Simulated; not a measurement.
# Al2O3: random displacements

This session takes Al2O3 and sets out to see what random moves of the atoms cost.

Computed with an electronic-structure code (DFT r2SCAN, scalar-relativistic, plane waves, PAW, unless a step's input says otherwise).

1 further run of the same task is left out (set aside as unsound or not needed). Runs told in other sessions of the task aren't counted.

## Step 1: The structure to begin with

It takes space group R-3 (No. 148, trigonal). Conventional cell: a = 4.802 Å, b = 4.802 Å, c = 13.405 Å, α = 90.00°, β = 90.00°, γ = 120.00°. Around Al (site symmetry -3) lie 6 O at 1.91 Å. Al (site symmetry -3) has 6 O at 1.92 Å in its first shell of neighbours. Al (site symmetry 3) has 6 O at 1.83 to 2.00 Å in its first shell of neighbours. O (site symmetry 1) has 4 Al at 1.83 to 2.00 Å in its first shell of neighbours.

Coordinates:

```
Al O
1.0
     2.40092    1.38617    4.46845
    -2.40092    1.38617    4.46845
     0.00000   -2.77235    4.46845
Al O
4 6
Direct
  0.00000 0.00000 0.00000
  0.50000 0.50000 0.50000
  0.69325 0.69325 0.69325
  0.30675 0.30675 0.30675
  0.39628 0.10766 0.72059
  0.89234 0.27941 0.60372
  0.27941 0.60372 0.89234
  0.72059 0.39628 0.10766
  0.10766 0.72059 0.39628
  0.60372 0.89234 0.27941
```

It goes back to an entry of the Materials Project, which need not be the stable form.

It is the result of an earlier relaxation at this level (volume 8.92 Å³/atom; gap on the mesh: 6.90 eV).

## Step 2: The reference cell

The reference gives a free energy of -5589.8397 eV, pressure 0.01 GPa, largest force 0.002 eV/Å and gap on the mesh 6.90 eV. It was computed beforehand with the settings of the runs below.

## Step 3: The scan: random displacements

All atoms are moved at random with no net shift, in some cells together with a random strain.

## Step 4: rms move = 0.060 Å

input.yaml

```yaml
crystal:
  lattice:
    - [2.4041551824, 1.3610068082, 4.5658784941]
    - [-2.2629606183, 1.3720126534, 4.4865996583]
    - [0.0801286236, -2.7248317756, 4.5236991438]
  atoms:
    - { symbol: Al, position: [0.0062580857, 0.0075136123, -0.0119870887] }
    - { symbol: Al, position: [0.5075450372, 0.5022116709, 0.4918559405] }
    - { symbol: Al, position: [0.6969058985, 0.7016044109, 0.6931702003] }
    - { symbol: Al, position: [0.2973231018, 0.3273610437, 0.2968134377] }
    - { symbol: O, position: [0.3839917571, 0.0962014613, 0.731087828] }
    - { symbol: O, position: [0.8923238403, 0.2700533697, 0.6145675207] }
    - { symbol: O, position: [0.275692684, 0.6002642278, 0.8924181353] }
    - { symbol: O, position: [0.7226076323, 0.40420423, 0.1023184375] }
    - { symbol: O, position: [0.1069091007, 0.7123771433, 0.3950515987] }
    - { symbol: O, position: [0.6104428623, 0.8782088301, 0.2947039899] }
basis:
  ecutwfc: 500
kpoints:
  mp_grid: { grid: [6, 6, 6] }
hamiltonian:
  xc: r2scan
scf:
  occupations: { method: gaussian, width: 0.05 }
output:
  forces: true
  stress: true
  eigenvalues: true
  write_density: true
  write_potential: true
  elf: true
  volumetric_format: npy
```

Command:

```bash
dft run input.yaml --threads 2 --pin off --max-ram 5120MiB --backend cpu --events-out ev --progress --plain --runs-dir out
```

Log:

```text
Warning: RAYON_NUM_THREADS=2 ignored (pool sized by the plan → 2); use --threads N
Engine: dft, aarch64-unknown-linux-gnu
Pseudopotentials: kind: paw
Pseudopotential: Al, paw, valence charge 3, recommended cutoff 500 eV (meta_gga), Al.paw
Pseudopotential: O, paw, valence charge 6, recommended cutoff 500 eV (meta_gga), O.paw
Functional definition: r2SCAN
  parameter k0 = 0.174
  parameter k1 = 0.065
  parameter a1 = 4.9479
  exchange = r2scan_x(k0 = k0, k1 = k1, a1 = a1)
  correlation = r2scan_c
Crystal: 10 atoms, lattice volume = 86.387 Å³
Basis set: ecut = 500 eV, 2209 PW (Γ), exchange–correlation on 160×160×160 points (64 copies of the dense FFT grid, shifted against one another)
Bands: 34, of which v1, the nominal top of the filled ones, is band 24 counted from 1 (23 counted from 0)
Symmetry: 1 space group operations
Space group: P1 (ITA 1), of the structure as read, at distance tolerance 4.4e-5 Å
k-points: 112 of 216 (time reversal used)
Non-local potential: Al, projectors of the file, l = 0: 2, l = 1: 2, l = 2: 1
Non-local potential: O, projectors of the file, l = 0: 2, l = 1: 2, l = 2: 1
PAW form: soft (Blöchl's): semilocal exchange-correlation on the pseudo side does not see the compensation charge
PAW frozen core: Al, regenerated for the run's functional (the file was generated under x = pbe(κ = 0.804, μ = 0.2195149727645171), c = pbe(β = 0.06672455060314922))
PAW frozen core: O, regenerated for the run's functional (the file was generated under x = pbe(κ = 0.804, μ = 0.2195149727645171), c = pbe(β = 0.06672455060314922))
PAW one-centre angular grid: Al, 302 points (default); XC on 160 Gauss nodes
PAW one-centre angular grid: O, 302 points (default); XC on 160 Gauss nodes
Initial density: superposition of atomic densities (neutral atoms: chi_scale 0, normalization atom), corrected by the library's trained network
Initial wavefunctions: pseudopotential atomic-orbital guess
Functional: x = r2scan, c = r2scan; τ floored in thin density (d = 2e-4 eV/Å³)
SCF iter   1: F=—  HF=-5588.653703 eV  |F-HF|=—  |Δ(HF+E_count)|=         —  Δρ=8.05e-3  dr2=5.25e-2  dr2_τ=7.18e-1  ethr=1.77e-3  ⟨swp⟩=7.9  Hψ=22172  notcnv=0  defer=102
preconditioner: auto → Resta (q_TF=auto, 2.474 Å⁻¹)  ε∞=3.1  [insulator: Δε(μ)=6.911 eV  Ē_g=19.089 eV  σ=0.050 eV  W_gap=1.00  n_scr=20 (ndim 8)  ℏωp=27.7 eV  f_vac=0.005  D(μ)=0.00/eV (n_scr^D=0)  ε∞_Penn≈3.1]
SCF iter   2: F=—  HF=-5589.222535 eV  |F-HF|=—  |Δ(HF+E_count)|=   5.69e-1  Δρ=5.92e-3  dr2=2.37e-2  dr2_τ=1.02e-3  ethr=1.09e-4  ⟨swp⟩=3.0  Hψ=8781  notcnv=0  defer=424
SCF iter   3: F=—  HF=-5589.219835 eV  |F-HF|=—  |Δ(HF+E_count)|=   2.70e-3  Δρ=2.59e-3  dr2=4.69e-3  dr2_τ=3.09e-4  ethr=4.93e-5  ⟨swp⟩=2.1  Hψ=6428  notcnv=0  defer=424
SCF iter   4: F=—  HF=-5589.219122 eV  |F-HF|=—  |Δ(HF+E_count)|=   7.13e-4  Δρ=6.31e-4  dr2=3.10e-4  dr2_τ=6.18e-5  ethr=9.78e-6  ⟨swp⟩=2.0  Hψ=6198  notcnv=0  defer=424
SCF iter   5: F=—  HF=-5589.219062 eV  |F-HF|=—  |Δ(HF+E_count)|=   6.01e-5  Δρ=2.53e-4  dr2=5.70e-5  dr2_τ=1.53e-6  ethr=6.46e-7  ⟨swp⟩=2.8  Hψ=5986  notcnv=0  defer=424
SCF iter   6: F=—  HF=-5589.219052 eV  |F-HF|=—  |Δ(HF+E_count)|=   9.84e-6  Δρ=7.27e-5  dr2=3.62e-6  dr2_τ=4.42e-7  ethr=1.19e-7  ⟨swp⟩=2.0  Hψ=5518  notcnv=0  defer=424
SCF iter   7: F=—  HF=-5589.219051 eV  |F-HF|=—  |Δ(HF+E_count)|=   7.57e-7  Δρ=1.46e-5  dr2=2.03e-7  dr2_τ=8.12e-9  ethr=7.55e-9  ⟨swp⟩=2.3  Hψ=5662  notcnv=0  defer=424
SCF iter   8: F=-5589.219051 eV  HF=-5589.219051 eV  |F-HF|=9.58e-9  |Δ(HF+E_count)|=   3.91e-8  Δρ=4.44e-6  dr2=1.54e-8  dr2_τ=1.33e-9  ethr=2.08e-10  ⟨swp⟩=17.2  Hψ=29149  notcnv=0
SCF 1 converged in 8 iterations: F = -5589.219051 eV  dr2 = 1.54e-8
SCF converged after 8 iterations
Free energy (F): -5589.219051 eV
Harris-Foulkes:  -5589.219051 eV  (|F-HF|=9.58e-9)
Internal energy: -5589.219051 eV  (E = F + TS)
E sigma→0 (E₀):  -5589.219051 eV
Fermi energy:    10.658139 eV
--- Per-component energies (eV) ---
  E_band       = 12.893632
  E_kinetic    = 1201.564636
  E_local      = -2154.641584  (includes V_loc(G=0)·N_el)
  E_nonlocal   = 320.649284
  E_hartree    = 811.249448
  E_xc         = -603.481189
  E_vxc        = -781.934832  (∫ρ·V_xc dr)
  E_paw        = -2858.379204  (= ΣΔE_a)
  E_vpaw       = -242.748406  (= ΣTr[D̂ρ^β])
  E_aug_tail   = 0.006471  (compensation charges beyond the density's cutoff)
  E_vtau       = 47.493754  (kinetic-family band-sum trace: ∫τ·v_τ [+ j·A + Jᵃ·Aᵃ] dr)
  E_ewald      = -2305.754836
  E_core_change = -0.432078  (= ΣΔE_core)
  E_smearing   = -0.000000  (= −TS)
  E_closure    = -0.000000  (closes the sum)
  Σ components = -5589.219051   (vs F -5589.219051, Δ=0.00e0)
--- Forces (eV/Å), atoms counted from 1 ---
  atom   1  Al    -0.19819250    -1.35576096    -0.80308510
  atom   2  Al    -0.04229464    -0.71106879     0.36001744
  atom   3  Al     0.60915817    -0.17254967    -1.53396237
  atom   4  Al     1.67527287    -1.10945828    -0.53043656
  atom   5  O     -0.91061687     1.43460613     2.12177704
  atom   6  O      0.00617191     0.59433014    -0.54419640
  atom   7  O      0.04198394    -0.00668811    -0.28045644
  atom   8  O      0.15607930    -0.53674120    -0.02165652
  atom   9  O     -0.28250116     0.57817253     1.16200127
  atom  10  O     -1.05504963     1.28514813     0.06998746
  max |Σ_I F_I| component: 1.14e-5 eV/Å
--- Stress (GPa, compression-positive) ---
       19.957734       1.234567      -3.735646
        1.234544      15.643038      -0.495687
       -3.735698      -0.495709       1.502717
  P = ⅓ Tr σ = 12.3678 GPa (123.678 kbar)
--- Band table (eV; the first three rows and the last of 112) ---
  k-point 0: bands = ["-13.5302", "-11.1453", "-10.8967", "-10.8542", "-10.4745", "-10.3598", "0.0824", "1.3328", "1.5496", "1.6867", "1.9437", "2.1893", "2.3649", "3.5950", "4.1513", "5.3369", "5.4402", "5.6442", "5.8883", "6.0417", "6.1260", "6.7341", "7.0249", "7.1697", "14.1452", "17.3379", "18.9434", "19.5196", "19.8326", "19.9909", "20.3340", "20.6546", "21.1874", "21.9881"]
  k-point 1: bands = ["-13.3871", "-11.2146", "-10.9925", "-10.9300", "-10.4636", "-10.3762", "0.1829", "1.0292", "1.4907", "1.6042", "2.1542", "2.5392", "2.7324", "3.9891", "4.5243", "4.9435", "5.2545", "5.5097", "5.7716", "5.9337", "6.0040", "6.6964", "6.8015", "7.0397", "14.7240", "17.7124", "18.4061", "19.0222", "19.5790", "19.9174", "20.6002", "20.7441", "21.5002", "21.7418"]
  k-point 2: bands = ["-12.9839", "-11.6833", "-11.1129", "-10.8782", "-10.4911", "-10.4200", "0.3789", "0.7565", "1.5966", "1.7948", "2.2406", "3.0795", "3.6060", "4.1691", "4.5225", "4.5940", "4.9776", "5.2754", "5.5875", "5.7037", "6.0407", "6.3313", "6.7545", "6.8212", "15.9558", "17.7256", "17.9706", "18.3486", "19.2528", "20.0025", "20.0351", "20.6973", "21.2048", "21.6471"]
  k-point 111: bands = ["-13.1863", "-11.6952", "-10.9039", "-10.8821", "-10.4854", "-10.3470", "0.8625", "1.4300", "1.9685", "2.1604", "2.3826", "2.4695", "2.8530", "3.5719", "3.9203", "4.5921", "4.8203", "4.9273", "5.4116", "5.5018", "6.0790", "6.1114", "6.9926", "7.1274", "16.4394", "16.6901", "18.5931", "19.5244", "20.0201", "20.5937", "20.6768", "20.9884", "21.1538", "21.4161"]
```

It took 64 s on 2 threads of Arm Neoverse V1, shared host; peak memory 0.72 GiB.

Density in a lattice plane of the grid's cell (edges 5.34 and 5.28 Å, at 0.702 of the third edge), which holds Al and O.

Values in e/Å³, 12 rows by 12 columns:
```
0.14 0.86 3.03 2.74 0.76 0.23 0.16 0.21 0.22 0.12 0.05 0.04
0.06 0.34 1.98 4.17 2.04 0.51 0.19 0.12 0.14 0.14 0.07 0.04
0.05 0.10 0.46 1.56 1.77 0.70 0.26 0.09 0.06 0.08 0.11 0.08
0.17 0.10 0.12 0.31 0.56 0.45 0.26 0.14 0.06 0.06 0.17 0.26
0.97 0.54 0.20 0.13 0.19 0.25 0.27 0.27 0.17 0.09 0.24 0.73
3.19 3.57 1.15 0.27 0.12 0.19 0.40 0.59 0.48 0.25 0.25 0.93
2.67 7.07 4.89 0.97 0.21 0.15 0.42 0.99 1.11 0.53 0.23 0.48
0.69 3.76 5.74 2.09 0.38 0.14 0.23 0.71 1.34 0.94 0.33 0.20
0.20 0.70 1.70 1.33 0.40 0.14 0.12 0.25 0.57 0.70 0.39 0.17
0.15 0.23 0.38 0.42 0.24 0.12 0.11 0.11 0.16 0.24 0.23 0.16
0.21 0.38 0.36 0.22 0.14 0.11 0.13 0.14 0.10 0.08 0.09 0.11
0.23 0.83 1.23 0.63 0.21 0.12 0.15 0.20 0.16 0.07 0.04 0.06
```
Columns run along the first of these edges and rows up along the second, over one cell in 12 and 12 even steps from the bottom left corner. Atoms in the plane (fractional): Al at (0.70, 0.69), O at (0.11, 0.40).

ELF in the same plane.

Values, 12 rows by 12 columns:
```
0.34 0.79 0.82 0.80 0.69 0.22 0.08 0.19 0.37 0.27 0.05 0.02
0.08 0.63 0.82 0.75 0.81 0.61 0.15 0.02 0.08 0.18 0.08 0.02
0.03 0.15 0.67 0.81 0.80 0.71 0.33 0.01 0.02 0.01 0.07 0.08
0.41 0.09 0.11 0.56 0.66 0.44 0.19 0.05 0.01 0.01 0.19 0.55
0.81 0.68 0.31 0.10 0.19 0.13 0.13 0.24 0.13 0.01 0.27 0.83
0.82 0.75 0.81 0.49 0.06 0.14 0.45 0.61 0.59 0.23 0.19 0.79
0.79 0.34 0.68 0.84 0.37 0.11 0.67 0.81 0.77 0.57 0.14 0.45
0.64 0.73 0.59 0.83 0.66 0.09 0.39 0.82 0.83 0.73 0.37 0.09
0.15 0.64 0.80 0.78 0.55 0.11 0.08 0.40 0.74 0.74 0.53 0.12
0.08 0.15 0.35 0.48 0.26 0.06 0.07 0.07 0.20 0.45 0.38 0.11
0.22 0.48 0.32 0.12 0.06 0.04 0.12 0.21 0.08 0.06 0.08 0.05
0.40 0.78 0.80 0.62 0.17 0.05 0.12 0.32 0.33 0.09 0.02 0.04
```
Columns run along the first of these edges and rows up along the second, over one cell in 12 and 12 even steps from the bottom left corner. Atoms in the plane (fractional): Al at (0.70, 0.69), O at (0.11, 0.40).

Both are smooth fields of the valence electrons: close to the nuclei they are not physical.

Maxima of ELF outside the ion cores: 0.87 on the O–Al line, 0.7 Å from O; 0.84 beside O, off the lines to its neighbours, 0.6 Å from O; 0.84 in the shell around O, 0.6 Å from O.

(Part 1 of 2 ends here.)
